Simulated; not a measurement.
# CdHgP: from a guess to a relaxed structure, part 2 of 2

The task: take a trial cell of CdHgP to zero force and stress.

DFT PBE, scalar-relativistic, plane waves, PAW. Earlier steps stand in the parts before.

**4. Relaxation on the finer mesh**

The end of the coarse run is made exact in the group found at a tolerance of 0.06 Å and reduced to its primitive cell.

Input file input.yaml:

```yaml
crystal:
  lattice:
    - [3.9067454747, 0.0, 0.0]
    - [0.0, 3.9067454747, 0.0]
    - [0.0, 0.0, 5.0761315326]
  atoms:
    - { symbol: Cd, position: [0.5, 0.5, 0.5] }
    - { symbol: Hg, position: [0.0, 0.0, 0.0] }
    - { symbol: P, position: [0.5, 0.5, 0.0] }
basis:
  ecutwfc: 420
kpoints:
  mp_grid: { grid: [12, 12, 10] }
hamiltonian:
  xc: pbe
scf:
  occupations: { method: gaussian, width: 0.1 }
output:
  forces: true
  stress: true
  eigenvalues: true
  write_density: true
  write_potential: true
  elf: true
  volumetric_format: npy
relax:
  adjacent_minimum: "off"
  f_tol: 0.01
  max_steps: 80
  cell: { stress_tol: 0.05 }
```

Launch:

```bash
> dft run input.yaml --threads 1 --pin off --max-ram 2048MiB --backend cpu --events-out ev --progress --plain --runs-dir out
```

Log:

```text
Warning: RAYON_NUM_THREADS=1 ignored (pool sized by the plan → 1); use --threads N
Engine: dft, aarch64-unknown-linux-gnu
Pseudopotentials: kind: paw
Pseudopotential: Cd, paw, valence charge 20, recommended cutoff 420 eV (normal), Cd.paw
Pseudopotential: Hg, paw, valence charge 20, recommended cutoff 420 eV (normal), Hg.paw
Pseudopotential: P, paw, valence charge 5, recommended cutoff 420 eV (normal), P.paw
Functional definition: PBE
  parameter kappa = 0.804
  parameter beta = 0.06672455060314922
  exchange = pbe_x(kappa = kappa, mu = beta*pi^2/3)
  correlation = pbe_c(beta = beta)
Crystal: 3 atoms, lattice volume = 77.475 Å³
Basis set: ecut = 420 eV, 1545 PW (Γ), exchange–correlation on 54×54×72 points (8 copies of the dense FFT grid, shifted against one another)
Bands: 27, of which v1, the nominal top of the filled ones, is band 23 counted from 1 (22 counted from 0)
Symmetry: 16 space group operations
Space group: P4/mmm (ITA 123), of the structure as read, at distance tolerance 4.3e-5 Å
k-points: 168 of 1440
Non-local potential: Cd, projectors of the file, l = 0: 3, l = 1: 2, l = 2: 2, l = 3: 1
Non-local potential: Hg, projectors of the file, l = 0: 3, l = 1: 2, l = 2: 2, l = 3: 1
Non-local potential: P, projectors of the file, l = 0: 2, l = 1: 2, l = 2: 2
PAW form: soft (Blöchl's): semilocal exchange-correlation on the pseudo side does not see the compensation charge
PAW one-centre angular grid: Cd, 590 points (default); XC on 64 Gauss nodes
PAW one-centre angular grid: Hg, 590 points (default); XC on 64 Gauss nodes
PAW one-centre angular grid: P, 110 points (default); XC on 64 Gauss nodes
Initial density: superposition of atomic densities (neutral atoms: chi_scale 0, normalization atom), corrected by the library's trained network
Initial wavefunctions: pseudopotential atomic-orbital guess
Functional: x = pbe(κ = 0.804, μ = 0.2195149727645171), c = pbe(β = 0.06672455060314922)
SCF iter   1: F=—  HF=-22822.686274 eV  |F-HF|=—  |Δ(HF+E_count)|=         —  Δρ=3.00e-3  dr2=2.31e-2  ethr=1.77e-3  ⟨swp⟩=5.8  Hψ=18180  notcnv=0
preconditioner: auto → LDOS  [metal: Δε(μ)=0.017 eV  Ē_g=10.074 eV  σ=0.100 eV  W_gap=0.10  n_scr=20 (ndim 8)  ℏωp=22.7 eV  f_vac=0.043  D(μ)=1.42/eV (n_scr^D=6)  β→1.0]
SCF iter   2: F=—  HF=-22822.681850 eV  |F-HF|=—  |Δ(HF+E_count)|=   4.42e-3  Δρ=1.17e-3  dr2=9.32e-4  ethr=5.14e-5  ⟨swp⟩=2.3  Hψ=8120  notcnv=0  defer=1
SCF iter   3: F=—  HF=-22822.681987 eV  |F-HF|=—  |Δ(HF+E_count)|=   1.38e-4  Δρ=1.22e-3  dr2=8.96e-4  ethr=2.07e-6  ⟨swp⟩=2.0  Hψ=8115  notcnv=0  defer=1
SCF iter   4: F=—  HF=-22822.681723 eV  |F-HF|=—  |Δ(HF+E_count)|=   2.64e-4  Δρ=2.78e-4  dr2=5.82e-5  ethr=1.99e-6  ⟨swp⟩=2.0  Hψ=7981  notcnv=0  defer=1
SCF iter   5: F=—  HF=-22822.681726 eV  |F-HF|=—  |Δ(HF+E_count)|=   2.68e-6  Δρ=4.80e-5  dr2=1.89e-6  ethr=1.29e-7  ⟨swp⟩=2.0  Hψ=7967  notcnv=0  defer=1
SCF iter   6: F=—  HF=-22822.681726 eV  |F-HF|=—  |Δ(HF+E_count)|=   5.67e-7  Δρ=2.81e-5  dr2=5.51e-7  ethr=4.19e-9  ⟨swp⟩=2.1  Hψ=8258  notcnv=0  defer=1
SCF iter   7: F=-22822.681726 eV  HF=-22822.681726 eV  |F-HF|=6.03e-9  |Δ(HF+E_count)|=   6.78e-8  Δρ=2.82e-6  dr2=7.52e-9  ethr=2.22e-10  ⟨swp⟩=10.8  Hψ=40071  notcnv=0
SCF 1 converged in 7 iterations: F = -22822.681726 eV  dr2 = 7.52e-9
relax step   1: F+E_penalty+E_count = -22822.68172623 eV  Δ(F+E_penalty+E_count) = +0.000e0 eV  max|allowed force component| = 9.203e-30 eV/Å  Δτ_max = 0.0000 Å  P = +0.339 GPa  Ω = 77.475 Å³  (7 SCF iters, dr2 threshold 1.00e-7 eV, accepted)
Crystal: 3 atoms, lattice volume = 77.266 Å³
Basis set: ecut = 420 eV, 1529 PW (Γ), exchange–correlation on 54×54×72 points (8 copies of the dense FFT grid, shifted against one another)
Initial density: handed on by an earlier stage of this run
Initial wavefunctions: those handed on with the density
iter 1 solved again at ethr=1.39e-5 eV; its pass at ethr=3.10e-3 eV (dr2=6.25e-3 eV) is discarded
SCF iter   1: F=—  HF=-22822.709194 eV  |F-HF|=—  |Δ(HF+E_count)|=         —  Δρ=1.67e-3  dr2=6.17e-3  ethr=1.39e-5  ⟨swp⟩=1.7  Hψ=24447  notcnv=0
preconditioner: auto → LDOS  [metal: Δε(μ)=0.005 eV  Ē_g=10.077 eV  σ=0.100 eV  W_gap=0.03  n_scr=20 (ndim 8)  ℏωp=22.7 eV  f_vac=0.036  D(μ)=1.43/eV (n_scr^D=6)  β→1.0]
SCF iter   2: F=—  HF=-22822.707859 eV  |F-HF|=—  |Δ(HF+E_count)|=   1.33e-3  Δρ=1.35e-3  dr2=1.04e-3  ethr=1.37e-5  ⟨swp⟩=2.0  Hψ=6827  notcnv=0
SCF iter   3: F=—  HF=-22822.707611 eV  |F-HF|=—  |Δ(HF+E_count)|=   2.48e-4  Δρ=6.87e-4  dr2=3.27e-4  ethr=2.30e-6  ⟨swp⟩=2.0  Hψ=8183  notcnv=0
SCF iter   4: F=—  HF=-22822.707514 eV  |F-HF|=—  |Δ(HF+E_count)|=   9.64e-5  Δρ=2.02e-4  dr2=3.70e-5  ethr=7.27e-7  ⟨swp⟩=2.0  Hψ=6918  notcnv=0
SCF iter   5: F=—  HF=-22822.707503 eV  |F-HF|=—  |Δ(HF+E_count)|=   1.14e-5  Δρ=4.73e-5  dr2=2.05e-6  ethr=8.23e-8  ⟨swp⟩=2.3  Hψ=7144  notcnv=0
SCF iter   6: F=-22822.707502 eV  HF=-22822.707502 eV  |F-HF|=3.12e-8  |Δ(HF+E_count)|=   2.85e-7  Δρ=6.50e-6  dr2=3.96e-8  ethr=6.67e-10  ⟨swp⟩=12.0  Hψ=33741  notcnv=0
SCF 2 converged in 6 iterations: F = -22822.707502 eV  dr2 = 3.96e-8
relax step   2: F+E_penalty+E_count = -22822.70750235 eV  Δ(F+E_penalty+E_count) = -2.578e-2 eV  max|allowed force component| = 6.784e-29 eV/Å  Δτ_max = 0.0000 Å  P = +0.266 GPa  Ω = 77.266 Å³  energy of the carried Pulay correction = +4.798e-5 eV  (6 SCF iters, dr2 threshold 3.00e-7 eV, accepted)
Crystal: 3 atoms, lattice volume = 77.333 Å³
Basis set: ecut = 420 eV, 1505 PW (Γ), exchange–correlation on 54×54×72 points (8 copies of the dense FFT grid, shifted against one another)
iter 1 solved again at ethr=2.34e-5 eV; its pass at ethr=3.10e-3 eV (dr2=1.05e-2 eV) is discarded
SCF iter   1: F=—  HF=-22822.725810 eV  |F-HF|=—  |Δ(HF+E_count)|=         —  Δρ=2.18e-3  dr2=1.04e-2  ethr=2.34e-5  ⟨swp⟩=2.0  Hψ=23315  notcnv=0
preconditioner: auto → LDOS  [metal: Δε(μ)=0.032 eV  Ē_g=10.082 eV  σ=0.100 eV  W_gap=0.18  n_scr=20 (ndim 8)  ℏωp=22.7 eV  f_vac=0.036  D(μ)=1.07/eV (n_scr^D=2)  β→1.0]
SCF iter   2: F=—  HF=-22822.723617 eV  |F-HF|=—  |Δ(HF+E_count)|=   2.19e-3  Δρ=2.02e-3  dr2=2.74e-3  ethr=2.31e-5  ⟨swp⟩=2.0  Hψ=6863  notcnv=0
SCF iter   3: F=—  HF=-22822.722922 eV  |F-HF|=—  |Δ(HF+E_count)|=   6.95e-4  Δρ=8.80e-4  dr2=6.27e-4  ethr=6.09e-6  ⟨swp⟩=2.0  Hψ=9058  notcnv=0
SCF iter   4: F=—  HF=-22822.722744 eV  |F-HF|=—  |Δ(HF+E_count)|=   1.78e-4  Δρ=2.05e-4  dr2=4.73e-5  ethr=1.39e-6  ⟨swp⟩=2.1  Hψ=6989  notcnv=0
SCF iter   5: F=—  HF=-22822.722728 eV  |F-HF|=—  |Δ(HF+E_count)|=   1.59e-5  Δρ=7.08e-5  dr2=3.55e-6  ethr=1.05e-7  ⟨swp⟩=2.0  Hψ=5987  notcnv=0
SCF iter   6: F=-22822.722728 eV  HF=-22822.722728 eV  |F-HF|=8.60e-8  |Δ(HF+E_count)|=   7.31e-7  Δρ=1.06e-5  dr2=9.01e-8  ethr=6.67e-10  ⟨swp⟩=10.2  Hψ=36048  notcnv=0
SCF 3 converged in 6 iterations: F = -22822.722728 eV  dr2 = 9.01e-8
relax step   3: F+E_penalty+E_count = -22822.72272774 eV  Δ(F+E_penalty+E_count) = -1.523e-2 eV  max|allowed force component| = 8.677e-30 eV/Å  Δτ_max = 0.0000 Å  P = +0.007 GPa  Ω = 77.333 Å³  energy of the carried Pulay correction = +2.179e-5 eV  (6 SCF iters, dr2 threshold 3.00e-7 eV, accepted)
Crystal: 3 atoms, lattice volume = 77.296 Å³
iter 1 solved again at ethr=1.22e-7 eV; its pass at ethr=3.10e-3 eV (dr2=5.49e-5 eV) is discarded
SCF iter   1: F=—  HF=-22822.722793 eV  |F-HF|=—  |Δ(HF+E_count)|=         —  Δρ=1.37e-4  dr2=3.40e-5  ethr=1.22e-7  ⟨swp⟩=3.0  Hψ=23839  notcnv=0
preconditioner: auto → LDOS  [metal: Δε(μ)=0.037 eV  Ē_g=10.081 eV  σ=0.100 eV  W_gap=0.20  n_scr=20 (ndim 8)  ℏωp=22.7 eV  f_vac=0.035  D(μ)=1.20/eV (n_scr^D=6)  β→1.0]
SCF iter   2: F=—  HF=-22822.722782 eV  |F-HF|=—  |Δ(HF+E_count)|=   1.14e-5  Δρ=1.20e-4  dr2=9.78e-6  ethr=7.56e-8  ⟨swp⟩=2.0  Hψ=6862  notcnv=0
SCF iter   3: F=—  HF=-22822.722774 eV  |F-HF|=—  |Δ(HF+E_count)|=   7.76e-6  Δρ=4.80e-5  dr2=1.97e-6  ethr=2.17e-8  ⟨swp⟩=2.0  Hψ=7985  notcnv=0
SCF iter   4: F=—  HF=-22822.722773 eV  |F-HF|=—  |Δ(HF+E_count)|=   5.25e-7  Δρ=1.13e-5  dr2=1.54e-7  ethr=4.38e-9  ⟨swp⟩=2.0  Hψ=6699  notcnv=0
SCF iter   5: F=-22822.722773 eV  HF=-22822.722773 eV  |F-HF|=1.11e-8  |Δ(HF+E_count)|=   3.01e-8  Δρ=4.68e-6  dr2=1.53e-8  ethr=4.52e-11  ⟨swp⟩=8.0  Hψ=32114  notcnv=0
SCF 4 converged in 5 iterations: F = -22822.722773 eV  dr2 = 1.53e-8
relax step   4: F+E_penalty+E_count = -22822.72277341 eV  Δ(F+E_penalty+E_count) = -4.566e-5 eV  max|allowed force component| = 2.570e-29 eV/Å  Δτ_max = 0.0000 Å  P = +0.013 GPa  Ω = 77.296 Å³  energy of the carried Pulay correction = +3.083e-5 eV  (5 SCF iters, dr2 threshold 2.03e-8 eV, accepted)
Initial wavefunctions: pseudopotential atomic-orbital guess (no wavefunctions were taken with the density)
iter 1 solved again at ethr=1.94e-8 eV; its pass at ethr=3.10e-3 eV (dr2=8.75e-6 eV) is discarded
SCF iter   1: F=—  HF=-22822.722426 eV  |F-HF|=—  |Δ(HF+E_count)|=         —  Δρ=1.74e-4  dr2=1.23e-6  ethr=1.94e-8  ⟨swp⟩=4.5  Hψ=32788  notcnv=0
preconditioner: auto → LDOS  [metal: Δε(μ)=0.034 eV  Ē_g=10.081 eV  σ=0.100 eV  W_gap=0.19  n_scr=20 (ndim 8)  ℏωp=22.7 eV  f_vac=0.035  D(μ)=1.21/eV (n_scr^D=6)  β→1.0]
SCF iter   2: F=—  HF=-22822.722718 eV  |F-HF|=—  |Δ(HF+E_count)|=   2.92e-4  Δρ=1.49e-5  dr2=1.17e-7  ethr=2.73e-9  ⟨swp⟩=2.0  Hψ=8011  notcnv=0
SCF iter   3: F=—  HF=-22822.722718 eV  |F-HF|=—  |Δ(HF+E_count)|=   3.02e-8  Δρ=1.13e-5  dr2=7.06e-8  ethr=2.61e-10  ⟨swp⟩=2.0  Hψ=8160  notcnv=0
SCF iter   4: F=—  HF=-22822.722718 eV  |F-HF|=—  |Δ(HF+E_count)|=   1.12e-8  Δρ=2.60e-6  dr2=3.86e-9  ethr=1.57e-10  ⟨swp⟩=2.0  Hψ=7456  notcnv=0
SCF iter   5: F=—  HF=-22822.722718 eV  |F-HF|=—  |Δ(HF+E_count)|=  9.86e-10  Δρ=6.99e-7  dr2=3.12e-10  ethr=8.57e-12  ⟨swp⟩=2.0  Hψ=6874  notcnv=0
SCF iter   6: F=—  HF=-22822.722718 eV  |F-HF|=—  |Δ(HF+E_count)|=  7.28e-12  Δρ=2.92e-7  dr2=6.41e-11  ethr=1.00e-12  ⟨swp⟩=2.1  Hψ=7268  notcnv=0
SCF iter   7: F=-22822.722718 eV  HF=-22822.722718 eV  |F-HF|=3.64e-12  |Δ(HF+E_count)|=  2.18e-11  Δρ=2.83e-8  dr2=6.38e-13  ethr=1.00e-12  ⟨swp⟩=7.0  Hψ=22484  notcnv=0
SCF 5 converged in 7 iterations: F = -22822.722718 eV  dr2 = 6.38e-13
relax step   5: F+E_penalty+E_count = -22822.72271767 eV  Δ(F+E_penalty+E_count) = +5.573e-5 eV  max|allowed force component| = 3.392e-29 eV/Å  Δτ_max = 0.0000 Å  P = +0.013 GPa  Ω = 77.296 Å³  stress off target by 1.92e-2 GPa  SCF on the basis re-selected at this cell (its energy is not comparable with the rows above)  (7 SCF iters)
basis re-selected at this cell: Δ(F+E_penalty+E_count) = +5.573e-5 eV, ΔP = -0.001 GPa vs the last step (what re-selecting the basis moved, of the pressure what is left beyond the Pulay correction that the steps carried, after the strain that the cell walked since its last selection, with what the two solves' SCF thresholds leave and, on support functions, any second-order correction that the steps lacked; it is no measure of the basis error at this ecutwfc). This SCF's stress stands 1.92e-2 GPa from its target on what of the cell is left free (relax.cell.stress_tol is 5.00e-2 GPa) and its largest allowed force component is 3.39e-29 eV/Å (relax.f_tol is 1.00e-2 eV/Å): within both
SCF converged after 7 iterations
Free energy (F): -22822.722718 eV
Harris-Foulkes:  -22822.722718 eV  (|F-HF|=3.64e-12)
Internal energy: -22822.716666 eV  (E = F + TS)
E sigma→0 (E₀):  -22822.719692 eV
Entropy (-TS):   -0.006051 eV (-2.017 meV/atom)
Fermi energy:    9.923164 eV
--- Per-component energies (eV) ---
  E_band       = -955.192053
  E_kinetic    = 1176.747259
  E_local      = -6773.088125  (includes V_loc(G=0)·N_el)
  E_nonlocal   = 137.860511
  E_hartree    = 3017.271284
  E_xc         = -457.587941
  E_vxc        = -543.266030  (∫ρ·V_xc dr)
  E_paw        = -14596.000440  (= ΣΔE_a)
  E_vpaw       = -987.989182  (= ΣTr[D̂ρ^β])
  E_aug_tail   = 0.000948  (compensation charges beyond the density's cutoff)
  E_ewald      = -5327.920164
  E_smearing   = -0.006051  (= −TS)
  E_closure    = 0.000000  (closes the sum)
  Σ components = -22822.722718   (vs F -22822.722718, Δ=0.00e0)
--- Forces (eV/Å), atoms counted from 1 ---
  atom   1  Cd     0.00000000     0.00000000     0.00000000
  atom   2  Hg    -0.00000000    -0.00000000     0.00000000
  atom   3  P     -0.00000000     0.00000000     0.00000000
  max |Σ_I F_I| component: 4.97e-29 eV/Å
--- Stress (GPa, compression-positive) ---
        0.019186       0.000000       0.000000
        0.000000       0.019186       0.000000
        0.000000       0.000000       0.000090
  P = ⅓ Tr σ = 0.0128 GPa (0.128 kbar)
--- Band table (eV; the first three rows and the last of 168) ---
  k-point 0: bands = ["-105.2263", "-92.8844", "-53.9490", "-53.9490", "-53.9194", "-53.6706", "-53.6706", "-53.6602", "-2.1876", "1.1077", "1.2681", "1.2681", "1.2858", "1.3438", "2.4893", "2.7329", "2.8845", "3.0392", "3.0392", "6.0809", "7.4904", "8.3080", "8.3080", "9.1741", "14.8641", "16.1736", "16.6629"]
  k-point 1: bands = ["-105.2263", "-92.8844", "-53.9490", "-53.9490", "-53.9194", "-53.6706", "-53.6706", "-53.6602", "-2.1610", "1.1087", "1.2530", "1.2676", "1.2676", "1.3442", "2.4882", "2.7324", "2.8978", "3.0354", "3.0354", "5.6612", "8.0499", "8.3321", "8.3321", "9.1671", "14.8104", "16.1967", "16.4985"]
  k-point 2: bands = ["-105.2263", "-92.8844", "-53.9490", "-53.9490", "-53.9194", "-53.6706", "-53.6706", "-53.6602", "-2.0877", "1.1112", "1.1598", "1.2662", "1.2662", "1.3452", "2.4854", "2.7311", "2.9397", "3.0254", "3.0254", "5.0356", "8.3966", "8.3966", "8.9557", "9.2808", "14.6817", "16.1309", "16.1309"]
  k-point 167: bands = ["-105.2263", "-92.8843", "-53.9499", "-53.9499", "-53.9193", "-53.6720", "-53.6720", "-53.6600", "-0.9700", "0.9346", "1.1491", "1.1491", "1.1746", "1.4271", "2.7941", "2.7941", "3.0069", "3.2327", "4.4811", "6.1825", "6.1825", "6.6744", "6.8977", "11.3033", "11.3033", "12.5537", "14.7538"]
--- Relaxed structure (4 steps of the walk, 4 accepted, 1 SCFs on fresh bases) ---
  F+E_penalty+E_count = -22822.72271767 eV   max|allowed force component| = 3.392e-29 eV/Å   (the final SCF, on the basis selected at the relaxed cell)
  cell:  # Å, volume = 77.2962 Å³
    - [3.81658089144277, 3.97115727492758e-34, 0.0]
    - [3.97115727492758e-34, 3.81658089144277, 0.0]
    - [0.0, 0.0, 5.306511893539364]
  atoms:
    - { symbol: Cd, position: [0.5, 0.5, 0.5] }
    - { symbol: Hg, position: [1.7844687370926542e-35, -8.601396070769076e-36, 0.0] }
    - { symbol: P, position: [0.5, 0.5, 0.0] }
```

It took 3.1 min on 1 thread of Arm Neoverse N1, shared host; peak memory 0.55 GiB.

The steps of the relaxation:

```
step  E - E(step 1) (eV/cell)  largest force component (eV/Å)  pressure (GPa)  volume (Å³)
   1                   0.0000                          0.0000            0.34        77.48
   2                  -0.0258                          0.0000            0.27        77.27
   3                  -0.0410                          0.0000            0.01        77.33
   4                  -0.0410                          0.0000            0.01        77.30
   5                  -0.0410                          0.0000            0.01        77.30
```

Step 1 is the start. Step 5 repeats the geometry before it on a plane-wave basis chosen anew for that cell, so its energy need not be comparable with the rows above.

|  | before | after | change |
| --- | --- | --- | --- |
| a (Å) | 3.907 | 3.817 | -2.3 % |
| b (Å) | 3.907 | 3.817 | -2.3 % |
| c (Å) | 5.076 | 5.307 | +4.5 % |
| volume (Å³/atom) | 25.83 | 25.77 | -0.2 % |
| shortest distance (Å) | 2.538 | 2.653 | +4.5 % |
| space group (0.01 Å) | P4/mmm | P4/mmm | same |

The run keeps the 16 symmetry operations of the start, so it could not have lowered the symmetry.

Density in a lattice plane of the grid's cell (edges 3.82 and 5.31 Å, at 0.500 of the third edge), which holds Cd and P.

Ten even steps from '0' (0.03 e/Å³) to '9' (25.55 e/Å³):
```
000000000000000000
000000000000000000
000000000000000000
000000000000000000
000000000000000000
000000000000000000
000000000000000000
000000012321000000
000000136763100000
000000148984100000
000000136763100000
000000012321000000
000000000000000000
000000000000000000
000000000000000000
000000000000000000
000000000000000000
000000000000000000
000000000000000000
000000000000000000
```
Columns run along the first of these edges and rows up along the second, over one cell in 18 and 20 even steps from the bottom left corner. Atoms in the plane (fractional): Cd at (0.50, 0.50), P at (0.50, 0.00).

ELF in the same plane.

Values, 12 rows by 8 columns:
```
0.08 0.25 0.72 0.66 0.26 0.66 0.72 0.25
0.05 0.15 0.52 0.76 0.83 0.76 0.52 0.15
0.04 0.10 0.26 0.37 0.39 0.37 0.26 0.10
0.06 0.13 0.18 0.23 0.29 0.23 0.18 0.13
0.10 0.17 0.24 0.47 0.64 0.47 0.24 0.17
0.11 0.18 0.29 0.60 0.91 0.60 0.29 0.18
0.10 0.17 0.24 0.47 0.64 0.47 0.24 0.17
0.06 0.13 0.18 0.23 0.29 0.23 0.18 0.13
0.04 0.10 0.26 0.37 0.39 0.37 0.26 0.10
0.05 0.15 0.52 0.76 0.83 0.76 0.52 0.15
0.08 0.25 0.72 0.66 0.26 0.66 0.72 0.25
0.09 0.31 0.77 0.33 0.01 0.33 0.77 0.31
```
Columns run along the first of these edges and rows up along the second, over one cell in 8 and 12 even steps from the bottom left corner. Atoms in the plane (fractional): Cd at (0.50, 0.50), P at (0.50, 0.00).

Both are smooth fields of the valence electrons: close to the nuclei they are not physical.

Outside the cores ELF peaks at 0.85 in the shell around P, 0.8 Å from P.

**5. Summary of results**

This closing draws on all 2 parts. Changes of volume or cell count from the first structure of part 1.

```
                              quantity                                                                      value
symmetry at the end (tolerance 0.05 Å)                                               space group P4/mmm (No. 123)
                     conventional cell  a = 3.817 Å, b = 3.817 Å, c = 5.307 Å, α = 90.00°, β = 90.00°, γ = 90.00°
                                volume                                                              25.77 Å³/atom
     energy over the elements, black P                                                              +0.28 eV/atom
                       gap on the mesh                                                               none (metal)
```

**Reading.** The space group P4/mmm (No. 123) is kept, and the volume per atom grows by 16.4 % from the first guess. With a positive formation energy it can't be a ground state. No finished test with a distortion of lower symmetry is shown, so the end may be a saddle point. Spin-orbit coupling is left out for Hg.
